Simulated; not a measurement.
# RbCl: stress in a strained cell

Aim: deform RbCl (equal xx and yy strain of -2 %) and compute stress, forces and field gradients with LAPW, PAW and all-electron datasets made for the crystal.

Program: an electronic-structure code. Level of theory: DFT PBEsol, scalar-relativistic. These are calculated values, not measurements.

### Step 1. The starting structure

It takes space group Fm-3m (No. 225, cubic). Conventional cell: a = 6.548 Å, b = 6.548 Å, c = 6.548 Å, α = 90.00°, β = 90.00°, γ = 90.00°. Around Rb (site symmetry m-3m) lie 6 Cl at 3.27 Å. Cl (site symmetry m-3m) has 6 Rb at 3.27 Å as nearest neighbours.

As a file:

```cif
data_structure
_symmetry_space_group_name_H-M 'P 1'
_symmetry_Int_Tables_number 1
_cell_length_a 4.6301
_cell_length_b 4.6301
_cell_length_c 4.6301
_cell_angle_alpha 60.000
_cell_angle_beta 60.000
_cell_angle_gamma 60.000
_cell_volume 70.19
loop_
_atom_site_label
_atom_site_type_symbol
_atom_site_fract_x
_atom_site_fract_y
_atom_site_fract_z
_atom_site_occupancy
Rb1 Rb 0.00000 0.00000 0.00000 1
Cl1 Cl 0.50000 0.50000 0.50000 1
```

Atoms are numbered in the order of the input: Rb1, Cl2.

### Step 2. After the deformation

Space group Fm-3m before, I4/mmm after.

### Step 3. LAPW, all electrons

The input, input.yaml:

```yaml
crystal:
  lattice:
    - [0.0, 3.20852, 3.274]
    - [3.20852, 0.0, 3.274]
    - [3.20852, 3.20852, 0.0]
  atoms:
    - { symbol: Rb, position: [0.0, 0.0, 0.0] }
    - { symbol: Cl, position: [0.5, 0.5, 0.5] }
kpoints:
  mp_grid: { grid: [7, 7, 7] }
  band_path:
    path:
      - [0.0, 0.0, 0.0]
      - [0.0, 0.5, 0.5]
      - [0.25, 0.75, 0.5]
      - [0.0, 0.5, 0.0]
      - [0.0, 0.0, 0.0]
      - [0.5, 0.5, 0.0]
      - [0.37005, 0.62995, 0.0]
      - [-0.37005, 0.37005, 0.0]
      - [0.0, 0.0, 0.0]
    npoints: 5
scf:
  occupations: { method: fermi_dirac, width: 0.02 }
hamiltonian:
  xc: pbesol
  pseudopotentials: { kind: all_electron, lapw: { basis_error: 0.001 } }
output:
  forces: true
  stress: true
  eigenvalues: true
```

Run with:

```sh
$ dft run input.yaml --threads 1 --pin off --max-ram 3072MiB --backend cpu --events-out ev --progress --plain --runs-dir out
```

What it wrote, shortened:

```text
LAPW: plane waves up to 5.954 Å⁻¹, error target 1.0e-3 eV per atom; small_component_spin mean_spin; Cl in spheres of 1.573 Å, 15 of its electrons in bands, Dirac shells []; Rb in spheres of 1.635 Å, 25 of its electrons in bands, Dirac shells []
[...]
Pseudopotentials: kind: all_electron
Pseudopotential: Rb, LAPW, valence charge 25, Koelling and Harmon's equation, gaussian nucleus
Pseudopotential: Cl, LAPW, valence charge 15, Koelling and Harmon's equation, gaussian nucleus
Functional definition: PBEsol
[...]
Crystal: 2 atoms, lattice volume = 67.409 Å³
Basis set: ecut = 135.0620648900436 eV, 259 PW (Γ), exchange–correlation at level 2
Bands: 24, of which v1, the nominal top of the filled ones, is band 20 counted from 1 (19 counted from 0)
Symmetry: 16 space group operations
Space group: I4/mmm (ITA 139), of the structure as read, at distance tolerance 4.1e-5 Å
k-points: 40 of 343
[...]
SCF iter   1: F=—  HF=-93615.809905 eV  |F-HF|=—  |Δ(HF+E_count)|=         —  Δρ=1.72e-2  dr2=4.94e-1  ethr=1.24e-3  ⟨swp⟩=2.4  Hψ=5670  notcnv=0
[...]
SCF iter   7: F=-93615.503565 eV  HF=-93615.503565 eV  |F-HF|=2.03e-8  |Δ(HF+E_count)|=   1.22e-5  Δρ=1.41e-6  dr2=1.23e-9  ethr=8.19e-9  ⟨swp⟩=3.0  Hψ=3225  notcnv=0
[...]
NSCF: frozen V_eff on 41 k-points
SCF converged after 7 iterations
Free energy (F): -93615.503565 eV
[...]
E sigma→0 (E₀):  -93615.503565 eV
Fermi energy:    4.847797 eV
[...]
--- Forces (eV/Å), atoms counted from 1 ---
  atom   1  Rb     0.00000000     0.00000000     0.00000000
  atom   2  Cl    -0.00000000     0.00000000     0.00000000
[...]
--- Stress (GPa, compression-positive) ---
        0.987399       0.000000       0.000000
        0.000000       0.987399       0.000000
        0.000000       0.000000       0.185488
  P = ⅓ Tr σ = 0.7201 GPa (7.201 kbar)
--- Band table (eV; the first three rows and the last of 40) ---
  k-point 0: bands = ["-240.2897", "-213.9798", "-213.9775", "-213.9775", "-179.4979", "-179.4961", "-179.4961", "-93.3926", "-93.3926", "-93.3923", "-93.3910", "-93.3900", "-21.4254", "-9.6996", "-5.4835", "-5.4835", "-5.4764", "2.2992", "2.3320", "2.3320", "7.3322", "10.1472", [...]
[...]
```

Run time: 8.8 s. Hardware: 1 thread of Arm Neoverse V2, shared host; peak memory 0.27 GiB.

This run gives: pressure 0.72 GPa; gap 5.00 eV, direct at Γ.

### Step 4. Frozen-core PAW

The input, input.yaml:

```yaml
crystal:
  lattice:
    - [0.0, 3.20852, 3.274]
    - [3.20852, 0.0, 3.274]
    - [3.20852, 3.20852, 0.0]
  atoms:
    - { symbol: Rb, position: [0.0, 0.0, 0.0] }
    - { symbol: Cl, position: [0.5, 0.5, 0.5] }
kpoints:
  mp_grid: { grid: [7, 7, 7] }
scf:
  occupations: { method: fermi_dirac, width: 0.02 }
hamiltonian:
  xc: pbesol
  pseudopotentials: { kind: paw }
output:
  forces: true
  stress: true
  eigenvalues: true
  efg: { contact_densities: true }
```

Run with:

```sh
$ dft run input.yaml --threads 1 --pin off --max-ram 3072MiB --backend cpu --events-out ev --progress --plain --runs-dir out
```

What it wrote, shortened:

```text
Rb: output.efg is read without spin–orbit coupling, which moves field gradients at and beside such atoms by some per cent and up to a factor of two; PAW files take it under magnetization.noncollinear and magnetization.spin_orbit
[...]
Pseudopotentials: kind: paw
Pseudopotential: Rb, paw, valence charge 9, recommended cutoff 420 eV (normal)
Pseudopotential: Cl, paw, valence charge 7, recommended cutoff 420 eV (normal)
[... 1 set-up line as earlier in the session ...]
[...]
Crystal: 2 atoms, lattice volume = 67.409 Å³
Basis set: ecut = 420 eV, 1331 PW (Γ), exchange–correlation on 64×64×64 points (8 copies of the dense FFT grid, shifted against one another)
Bands: 12, of which v1, the nominal top of the filled ones, is band 8 counted from 1 (7 counted from 0)
[... 2 set-up lines as earlier in the session ...]
k-points: 40 of 343
[...]
Fermi energy:    3.830944 eV
[...]
--- Forces (eV/Å), atoms counted from 1 ---
  atom   1  Rb     0.00000000    -0.00000000     0.00000000
  atom   2  Cl    -0.00000000     0.00000000     0.00000000
[...]
--- Stress (GPa, compression-positive) ---
        0.987209       0.000000       0.000000
        0.000000       0.987209      -0.000000
        0.000000       0.000000       0.185701
  P = ⅓ Tr σ = 0.7200 GPa (7.200 kbar)
--- PAW observables at the nuclei: V_zz in 10²¹ V/m², potentials from the cell's mean, atoms counted from 1 ---
  atom   1  Rb V_zz =    +0.895212   η = 0.0000   by run symmetry: allowed
            electrostatic potential = -5303.669689 V   contact ρ = 361342.886162 e/Å³
  atom   2  Cl V_zz =    +0.275856   η = 0.0000   by run symmetry: allowed
            electrostatic potential = -1773.845640 V   contact ρ = 24016.088153 e/Å³
--- Band table (eV; the first three rows and the last of 40) ---
  k-point 0: bands = ["-22.4425", "-10.7174", "-6.5001", "-6.5001", "-6.4931", "1.2826", "1.3154", "1.3154", "6.3150", "9.1303", "9.2669", "9.2669"]
[...]
```

It took 2.9 s on 1 thread of Arm Neoverse V2, shared host; peak memory 0.35 GiB.

Read from it: pressure 0.72 GPa; gap on the k mesh 5.00 eV (an odd mesh misses the zone boundary); Vzz Rb1 0.90 (η = 0.00), Cl2 0.28 (η = 0.00) (10²¹ V/m²).

### Step 5. All-electron PAW on datasets made for the crystal

input.yaml: that of step 4 with these lines changed.

```diff
@@ -14,3 +14,3 @@
   xc: pbesol
-  pseudopotentials: { kind: paw }
+  pseudopotentials: { kind: all_electron, datasets: crystal }
 output:
```

Run with:

```sh
$ dft run input.yaml --threads 1 --pin off --max-ram 3072MiB --backend cpu --events-out ev --progress --plain --runs-dir out
```

What it wrote, shortened:

```text
[...]
Rb: output.efg is read without spin–orbit coupling, which moves field gradients at and beside such atoms by some per cent and up to a factor of two; PAW files take it under magnetization.noncollinear and magnetization.spin_orbit
[...]
[... 1 set-up line as earlier in the session ...]
Pseudopotential: Rb, paw, valence charge 9, recommended cutoff 220 eV (normal), Koelling and Harmon's equation, gaussian nucleus
Pseudopotential: Cl, paw, valence charge 7, recommended cutoff 220 eV (normal), Koelling and Harmon's equation, gaussian nucleus
[... 1 set-up line as earlier in the session ...]
[...]
Crystal: 2 atoms, lattice volume = 67.409 Å³
Basis set: ecut = 220 eV, 531 PW (Γ), exchange–correlation on 48×48×48 points (8 copies of the dense FFT grid, shifted against one another)
Bands: 12, of which v1, the nominal top of the filled ones, is band 8 counted from 1 (7 counted from 0)
[... 1 set-up line as earlier in the session ...]
[...]
--- Forces (eV/Å), atoms counted from 1 ---
  atom   1  Rb     0.00000000     0.00000000     0.00000000
  atom   2  Cl    -0.00000000    -0.00000000    -0.00000000
[...]
--- Stress (GPa, compression-positive) ---
        0.987161       0.000000       0.000000
        0.000000       0.987161      -0.000000
        0.000000       0.000000       0.185876
  P = ⅓ Tr σ = 0.7201 GPa (7.201 kbar)
--- PAW observables at the nuclei: V_zz in 10²¹ V/m², potentials from the cell's mean, atoms counted from 1 ---
  atom   1  Rb V_zz =    +0.890723   η = 0.0000   by run symmetry: allowed
            electrostatic potential = -5301.787248 V   contact ρ = 361411.887864 e/Å³
  atom   2  Cl V_zz =    +0.273450   η = 0.0000   by run symmetry: allowed
            electrostatic potential = -1772.396271 V   contact ρ = 24040.722763 e/Å³
--- Band table (eV; the first three rows and the last of 40) ---
  k-point 0: bands = ["-21.4256", "-9.6998", "-5.4836", "-5.4836", "-5.4765", "2.2990", "2.3318", "2.3318", "7.3318", "10.1470"]
[...]
```

It took 4 s on 1 thread of Arm Neoverse V2, shared host; peak memory 0.36 GiB.

This run gives: pressure 0.72 GPa; gap on the k mesh 5.00 eV (an odd mesh misses the zone boundary); Vzz Rb1 0.89 (η = 0.00), Cl2 0.27 (η = 0.00) (10²¹ V/m²).

### Step 6. Stress and forces compared

Stress (GPa, compression positive):

```tsv
method	xx	yy	zz	yz	xz	xy
LAPW	0.99	0.99	0.19	0.00	0.00	0.00
PAW	0.99	0.99	0.19	0.00	0.00	0.00
crystal datasets	0.99	0.99	0.19	0.00	0.00	0.00
```

| method | pressure (GPa) | gap on the k mesh (eV) | Vzz Rb1 (10²¹ V/m²) | Vzz Cl2 (10²¹ V/m²) | SCF cycles, all passes |
| --- | --- | --- | --- | --- | --- |
| LAPW | 0.72 | 5.00 | – | – | 7 |
| PAW | 0.72 | 5.00 | 0.90 | 0.28 | 6 |
| crystal datasets | 0.72 | 5.00 | 0.89 | 0.27 | 7 |

### Step 7. Summary of results

| quantity | value |
| --- | --- |
| pressure | LAPW 0.72, PAW 0.72, crystal datasets 0.72 GPa |
| largest shear or deviatoric stress (LAPW) | 0.53 GPa |

In words: The largest part of the stress beyond the pressure is 0.53 GPa in size, in the zz component; the atoms are carried along and not relaxed. No run of the undeformed cell stands beside it, so the pressure holds what the given cell had before the change. PAW: stress within 0.01 GPa of LAPW. Crystal datasets: stress within 0.01 GPa of LAPW.
